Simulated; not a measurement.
# C₃H₅GaO: one molecule under many settings

Aim: run C₃H₅GaO under a spread of inputs, and see what each costs and gives.

Computed with an electronic-structure code, Gaussian basis. Level: the settings change from run to run.

### 1 The molecule

The structure was relaxed beforehand with PBE0-D4 in a triple-zeta def2 set.

SMILES `OC#C[CH2][GaH2]`, 10 atoms, charge 0, spin multiplicity 1.

Atoms are counted from 1 here; the program's logs count them from 0.

Bond lengths: O1–C2 1.309 Å, O1–H6 0.964 Å, C2–C3 1.202 Å, C3–C4 1.443 Å, C4–Ga5 1.987 Å, C4–H7 1.097 Å, C4–H8 1.096 Å, Ga5–H9 1.569 Å, Ga5–H10 1.574 Å. Angles: C2–O1–H6 109.9°, O1–C2–C3 175.2°, C2–C3–C4 177.0°, C3–C4–Ga5 113.2°, C3–C4–H7 111.8°, C3–C4–H8 111.8°, Ga5–C4–H7 106.8°, Ga5–C4–H8 106.9°, H7–C4–H8 105.8°, C4–Ga5–H9 120.4°, C4–Ga5–H10 118.3°, H9–Ga5–H10 121.3°.

Coordinates:

```mol
C3H5GaO
  3D, bonds by distance, orders not assigned

 10  9  0  0  0  0  0  0  0  0999 V2000
   -0.7050   -0.8057    2.9809 O   0  0
   -0.4136   -0.7029    1.7090 C   0  0
   -0.1496   -0.7095    0.5369 C   0  0
    0.1703   -0.6429   -0.8689 C   0  0
    0.3946    1.2161   -1.5340 Ga  0  0
   -0.7575    0.0714    3.3771 H   0  0
   -0.6069   -1.1095   -1.4860 H   0  0
    1.0984   -1.1785   -1.1015 H   0  0
    0.2097    2.4347   -0.5629 H   0  0
    0.7596    1.4268   -3.0506 H   0  0
  1  2  8  0
  2  3  8  0
  3  4  8  0
  4  5  8  0
  1  6  8  0
  4  7  8  0
  4  8  8  0
  5  9  8  0
  5 10  8  0
M  END
```

### 2 r2SCAN50/STO-3G

Set apart from the defaults: charge -1, multiplicity 2, a grid of angular degree 47, D3(BJ) dispersion, high accuracy.

Contents of in.yaml:

```yaml
crystal:
  periodic: [false, false, false]
  atoms:
    - {symbol: O, position_ang: [-0.705000, -0.805696, 2.980904]}
    - {symbol: C, position_ang: [-0.413572, -0.702870, 1.709050]}
    - {symbol: C, position_ang: [-0.149580, -0.709543, 0.536876]}
    - {symbol: C, position_ang: [0.170267, -0.642915, -0.868891]}
    - {symbol: Ga, position_ang: [0.394586, 1.216115, -1.533973]}
    - {symbol: H, position_ang: [-0.757515, 0.071381, 3.377051]}
    - {symbol: H, position_ang: [-0.606882, -1.109507, -1.486024]}
    - {symbol: H, position_ang: [1.098362, -1.178473, -1.101510]}
    - {symbol: H, position_ang: [0.209697, 2.434706, -0.562880]}
    - {symbol: H, position_ang: [0.759616, 1.426783, -3.050593]}
basis:
  gaussian: {orbitals: STO-3G, final_grid: {core_spheres: 20, valence_spheres: 16, degree: 47}}
total_charge: -1
magnetization: {spin_polarized: true, initial_magnetization: 1}
hamiltonian: {xc: {name: r2SCAN50}, dispersion: d3bj}
accuracy: high
output: {forces: true}
```

On the command line:

```console
dft run in.yaml --threads 4 --pin off --events-out ev --progress --plain --max-ram 10444MiB
```

The log of the run, cut to the lines that bear on the results:

```text
Warning: the engine holds no damping parameters fitted to this dispersion correction and functional, so the run takes those fitted to r2scan50 beside the three-body term, which d3bj leaves out (hamiltonian.dispersion, under Limitations)
Functional definition: r2SCAN50
  name "r2SCAN50"
  cite "Bursch, Neugebauer, Ehlert & Grimme, J. Chem. Phys. 156, 134105 (2022) doi:10.1063/5.0086040"
  cite "Furness, Kaplan, Ning, Perdew & Sun, J. Phys. Chem. Lett. 11, 8208 (2020) doi:10.1021/acs.jpclett.0c02405"
  cite "Furness, Kaplan, Ning, Perdew & Sun, J. Phys. Chem. Lett. 11, 9248 (2020) doi:10.1021/acs.jpclett.0c03077"
  parent r2scan
[...]
777 factors; integrals over basis functions are off by at most 2.3e-8 eV
[...]
mean field -56929.27821495 eV, -2092.1123863487 hartree, gradient 2.2e-8 eV, S^2 0.750329; 6 other end points of the search recorded, 0 dependent functions left out
[...]
reference -56929.27821561 eV, -2092.1123863731 hartree; 32, 31 occupied and 11, 12 virtual orbitals, 777 factors
Total energy: -56929.34588292 eV, -2092.1148731006 hartree
Atom 0 at    -0.705000    -0.805696     2.980904 Å, force    -0.630547    -2.827760     2.267695 eV/Å
Atom 1 at    -0.413572    -0.702870     1.709050 Å, force     1.050772     0.463322    -4.578518 eV/Å
Atom 2 at    -0.149580    -0.709543     0.536876 Å, force    -0.592729    -0.015854     2.642280 eV/Å
Atom 3 at     0.170267    -0.642915    -0.868891 Å, force     0.424301     0.064929    -1.981366 eV/Å
Atom 4 at     0.394586     1.216115    -1.533973 Å, force     0.253983     2.416648    -0.587287 eV/Å
Atom 5 at    -0.757515     0.071381     3.377051 Å, force    -0.015038     2.260733     0.488259 eV/Å
Atom 6 at    -0.606882    -1.109507    -1.486024 Å, force     0.084522    -0.243672     0.569084 eV/Å
Atom 7 at     1.098362    -1.178473    -1.101510 Å, force    -0.327202    -0.209127     0.461990 eV/Å
Atom 8 at     0.209697     2.434706    -0.562880 Å, force     0.214422    -1.554297    -1.174563 eV/Å
Atom 9 at     0.759616     1.426783    -3.050593 Å, force    -0.462483    -0.354922     1.892425 eV/Å
Dipole moment:    -0.225106    -0.410220     0.917403 e Å
```

Wall time 10 s (4 threads of AMD EPYC 9R45, shared host).

Largest force 4.720 eV/Å, ⟨S²⟩ 0.750.

### 3 SVWN5/STO-3G

Options: atoms shaken by 0.03 Å, density fitting with cc-pVTZ-jkfit.

Contents of in.yaml:

```yaml
crystal:
  periodic: [false, false, false]
  atoms:
    - {symbol: O, position_ang: [-0.730695, -0.785839, 2.957534]}
    - {symbol: C, position_ang: [-0.396035, -0.710219, 1.732163]}
    - {symbol: C, position_ang: [-0.131194, -0.689036, 0.557175]}
    - {symbol: C, position_ang: [0.168505, -0.736884, -0.898716]}
    - {symbol: Ga, position_ang: [0.376782, 1.224924, -1.564029]}
    - {symbol: H, position_ang: [-0.763803, 0.073333, 3.323390]}
    - {symbol: H, position_ang: [-0.586988, -1.138327, -1.450660]}
    - {symbol: H, position_ang: [1.147119, -1.152080, -1.098998]}
    - {symbol: H, position_ang: [0.201448, 2.466983, -0.540901]}
    - {symbol: H, position_ang: [0.806984, 1.436741, -3.028297]}
basis:
  gaussian: {orbitals: STO-3G, fitting: {mean_field: cc-pVTZ-jkfit}}
hamiltonian: {xc: {name: SVWN5}}
output: {forces: true}
```

Same command.

The log of the run, cut to the lines that bear on the results:

```text
Functional definition: SVWN5
  name "SVWN5"
  cite "Dirac, Proc. Camb. Phil. Soc. 26, 376 (1930) doi:10.1017/S0305004100016108"
  cite "Slater, Phys. Rev. 81, 385 (1951) doi:10.1103/PhysRev.81.385"
  cite "Vosko, Wilk & Nusair, Can. J. Phys. 58, 1200 (1980) doi:10.1139/p80-159"
[...]
673 factors; integrals over basis functions are off by at most 1.7e-2 eV
[...]
mean field -56798.23695640 eV, -2087.2967089200 hartree, gradient 1.9e-6 eV, S^2 0.000000; 12 other end points of the search recorded, 0 dependent functions left out
[...]
reference -56798.23698043 eV, -2087.2967098029 hartree; 31, 31 occupied and 12, 12 virtual orbitals, 673 factors
Total energy: -56798.23698043 eV, -2087.2967098029 hartree
Atom 0 at    -0.730695    -0.785839     2.957534 Å, force    -0.979301    -5.584235     2.454964 eV/Å
Atom 1 at    -0.396035    -0.710219     1.732163 Å, force     0.810651     0.471161    -3.333357 eV/Å
Atom 2 at    -0.131194    -0.689036     0.557175 Å, force     0.467749    -0.563995    -2.226072 eV/Å
Atom 3 at     0.168505    -0.736884    -0.898716 Å, force     2.278357     5.775302     2.831889 eV/Å
Atom 4 at     0.376782     1.224924    -1.564029 Å, force     0.124164     0.219561     0.041021 eV/Å
Atom 5 at    -0.763803     0.073333     3.323390 Å, force    -0.206655     5.254190     2.312357 eV/Å
Atom 6 at    -0.586988    -1.138327    -1.450660 Å, force    -2.855472    -2.083821    -2.299967 eV/Å
Atom 7 at     1.147119    -1.152080    -1.098998 Å, force     0.722307    -0.820245    -0.383359 eV/Å
Atom 8 at     0.201448     2.466983    -0.540901 Å, force     0.330534    -2.359600    -1.923725 eV/Å
Atom 9 at     0.806984     1.436741    -3.028297 Å, force    -0.692335    -0.308319     2.526248 eV/Å
Dipole moment:    -0.005084     0.277464     0.112277 e Å
```

Run time: 0.6 s. Hardware: 4 threads of AMD EPYC 9R45, shared host.

Largest force 6.824 eV/Å, dipole 1.44 D.

### 4 rPW86-PBE/def2-TZVP

This run has atoms shaken by 0.08 Å, a grid of angular degree 23, D4 dispersion.

Contents of in.yaml:

```yaml
crystal:
  periodic: [false, false, false]
  atoms:
    - {symbol: O, position_ang: [-0.757528, -0.717446, 2.880965]}
    - {symbol: C, position_ang: [-0.401252, -0.619462, 1.639176]}
    - {symbol: C, position_ang: [-0.239256, -0.816502, 0.635141]}
    - {symbol: C, position_ang: [0.202178, -0.584041, -1.014499]}
    - {symbol: Ga, position_ang: [0.495251, 1.202739, -1.407122]}
    - {symbol: H, position_ang: [-0.668757, 0.013373, 3.460332]}
    - {symbol: H, position_ang: [-0.520470, -1.109613, -1.506752]}
    - {symbol: H, position_ang: [1.051796, -1.125123, -0.926835]}
    - {symbol: H, position_ang: [0.193236, 2.484384, -0.397895]}
    - {symbol: H, position_ang: [0.727593, 1.423627, -3.028668]}
basis:
  gaussian: {orbitals: def2-TZVP, final_grid: {core_spheres: 8, valence_spheres: 7, degree: 23}}
hamiltonian: {xc: {name: rPW86-PBE}, dispersion: d4}
output: {forces: true}
```

Same command.

The log of the run, cut to the lines that bear on the results:

```text
Functional definition: rPW86-PBE
  name "rPW86-PBE"
  cite "Murray, Lee & Langreth, J. Chem. Theory Comput. 5, 2754 (2009) doi:10.1021/ct900365q"
  cite "Perdew, Burke & Ernzerhof, Phys. Rev. Lett. 77, 3865 (1996) doi:10.1103/PhysRevLett.77.3865"
  parent pbe
[...]
1279 factors; their error is unknown
[...]
mean field -57645.80042164 eV, -2118.4440917685 hartree, gradient 1.4e-5 eV, S^2 0.000000; 0 other end points of the search recorded, 0 dependent functions left out
[...]
reference -57645.80054940 eV, -2118.4440964634 hartree; 31, 31 occupied and 171, 171 virtual orbitals, 1279 factors
Total energy: -57646.02394427 eV, -2118.4523060734 hartree
Atom 0 at    -0.757528    -0.717446     2.880965 Å, force    -0.703987    -1.785845     0.929693 eV/Å
Atom 1 at    -0.401252    -0.619462     1.639176 Å, force    -4.890306     4.670770    27.693550 eV/Å
Atom 2 at    -0.239256    -0.816502     0.635141 Å, force     5.780600    -3.358507   -32.197092 eV/Å
Atom 3 at     0.202178    -0.584041    -1.014499 Å, force    -1.926411    -0.342495     6.457840 eV/Å
Atom 4 at     0.495251     1.202739    -1.407122 Å, force    -0.423835     2.906748    -1.064264 eV/Å
Atom 5 at    -0.668757     0.013373     3.460332 Å, force     0.407966     1.683676     0.590760 eV/Å
Atom 6 at    -0.520470    -1.109613    -1.506752 Å, force    -1.837759    -1.292179    -1.919387 eV/Å
Atom 7 at     1.051796    -1.125123    -0.926835 Å, force     3.070711    -1.874325    -0.674513 eV/Å
Atom 8 at     0.193236     2.484384    -0.397895 Å, force     0.398739    -0.751823    -0.531814 eV/Å
Atom 9 at     0.727593     1.423627    -3.028668 Å, force     0.124282     0.143979     0.715228 eV/Å
Dipole moment:     0.137571     0.169948     0.183894 e Å
```

Wall time 0.7 s (4 threads of AMD EPYC 9R45, shared host).

Largest force 32.884 eV/Å, dipole 1.37 D.

### 5 SPW92/def2-TZVPD

This run has charge +1, multiplicity 2.

Contents of in.yaml:

```yaml
crystal:
  periodic: [false, false, false]
  atoms:
    - {symbol: O, position_ang: [-0.705000, -0.805696, 2.980904]}
    - {symbol: C, position_ang: [-0.413572, -0.702870, 1.709050]}
    - {symbol: C, position_ang: [-0.149580, -0.709543, 0.536876]}
    - {symbol: C, position_ang: [0.170267, -0.642915, -0.868891]}
    - {symbol: Ga, position_ang: [0.394586, 1.216115, -1.533973]}
    - {symbol: H, position_ang: [-0.757515, 0.071381, 3.377051]}
    - {symbol: H, position_ang: [-0.606882, -1.109507, -1.486024]}
    - {symbol: H, position_ang: [1.098362, -1.178473, -1.101510]}
    - {symbol: H, position_ang: [0.209697, 2.434706, -0.562880]}
    - {symbol: H, position_ang: [0.759616, 1.426783, -3.050593]}
basis:
  gaussian: {orbitals: def2-TZVPD}
total_charge: 1
magnetization: {spin_polarized: true, initial_magnetization: 1}
hamiltonian: {xc: {name: SPW92}}
output: {forces: true}
```

Launched as before.

The log of the run, cut to the lines that bear on the results:

```text
Functional definition: SPW92
  name "SPW92"
  cite "Dirac, Proc. Camb. Phil. Soc. 26, 376 (1930) doi:10.1017/S0305004100016108"
  cite "Slater, Phys. Rev. 81, 385 (1951) doi:10.1103/PhysRev.81.385"
  cite "Perdew & Wang, Phys. Rev. B 45, 13244 (1992) doi:10.1103/PhysRevB.45.13244"
[...]
1337 factors; their error is unknown
[...]
mean field -57481.35164365 eV, -2112.4007106446 hartree, gradient 6.6e-6 eV, S^2 0.751367; 6 other end points of the search recorded, 0 dependent functions left out
[...]
reference -57481.35169563 eV, -2112.4007125550 hartree; 31, 30 occupied and 219, 220 virtual orbitals, 1337 factors
Total energy: -57481.35169563 eV, -2112.4007125550 hartree
Atom 0 at    -0.705000    -0.805696     2.980904 Å, force     0.658460    -0.468633    -3.040029 eV/Å
Atom 1 at    -0.413572    -0.702870     1.709050 Å, force    -1.189133    -0.323215     5.214221 eV/Å
Atom 2 at    -0.149580    -0.709543     0.536876 Å, force     1.161862     0.448912    -5.074708 eV/Å
Atom 3 at     0.170267    -0.642915    -0.868891 Å, force    -0.616004    -1.608244     2.449270 eV/Å
Atom 4 at     0.394586     1.216115    -1.533973 Å, force     0.074326     1.467057    -0.090422 eV/Å
Atom 5 at    -0.757515     0.071381     3.377051 Å, force    -0.148565     0.866314     0.849010 eV/Å
Atom 6 at    -0.606882    -1.109507    -1.486024 Å, force    -0.472823     0.276094    -0.329511 eV/Å
Atom 7 at     1.098362    -1.178473    -1.101510 Å, force     0.591226     0.235971    -0.090443 eV/Å
Atom 8 at     0.209697     2.434706    -0.562880 Å, force    -0.036869    -0.372216     0.101295 eV/Å
Atom 9 at     0.759616     1.426783    -3.050593 Å, force    -0.022481    -0.522041     0.011317 eV/Å
Dipole moment:    -0.084392    -0.114858     0.359833 e Å
```

It took 3.5 s on 4 threads of AMD EPYC 9R45, shared host; peak memory 0.77 GiB.

Largest force 5.358 eV/Å, ⟨S²⟩ 0.751.

(Part 1 of 2 ends here.)
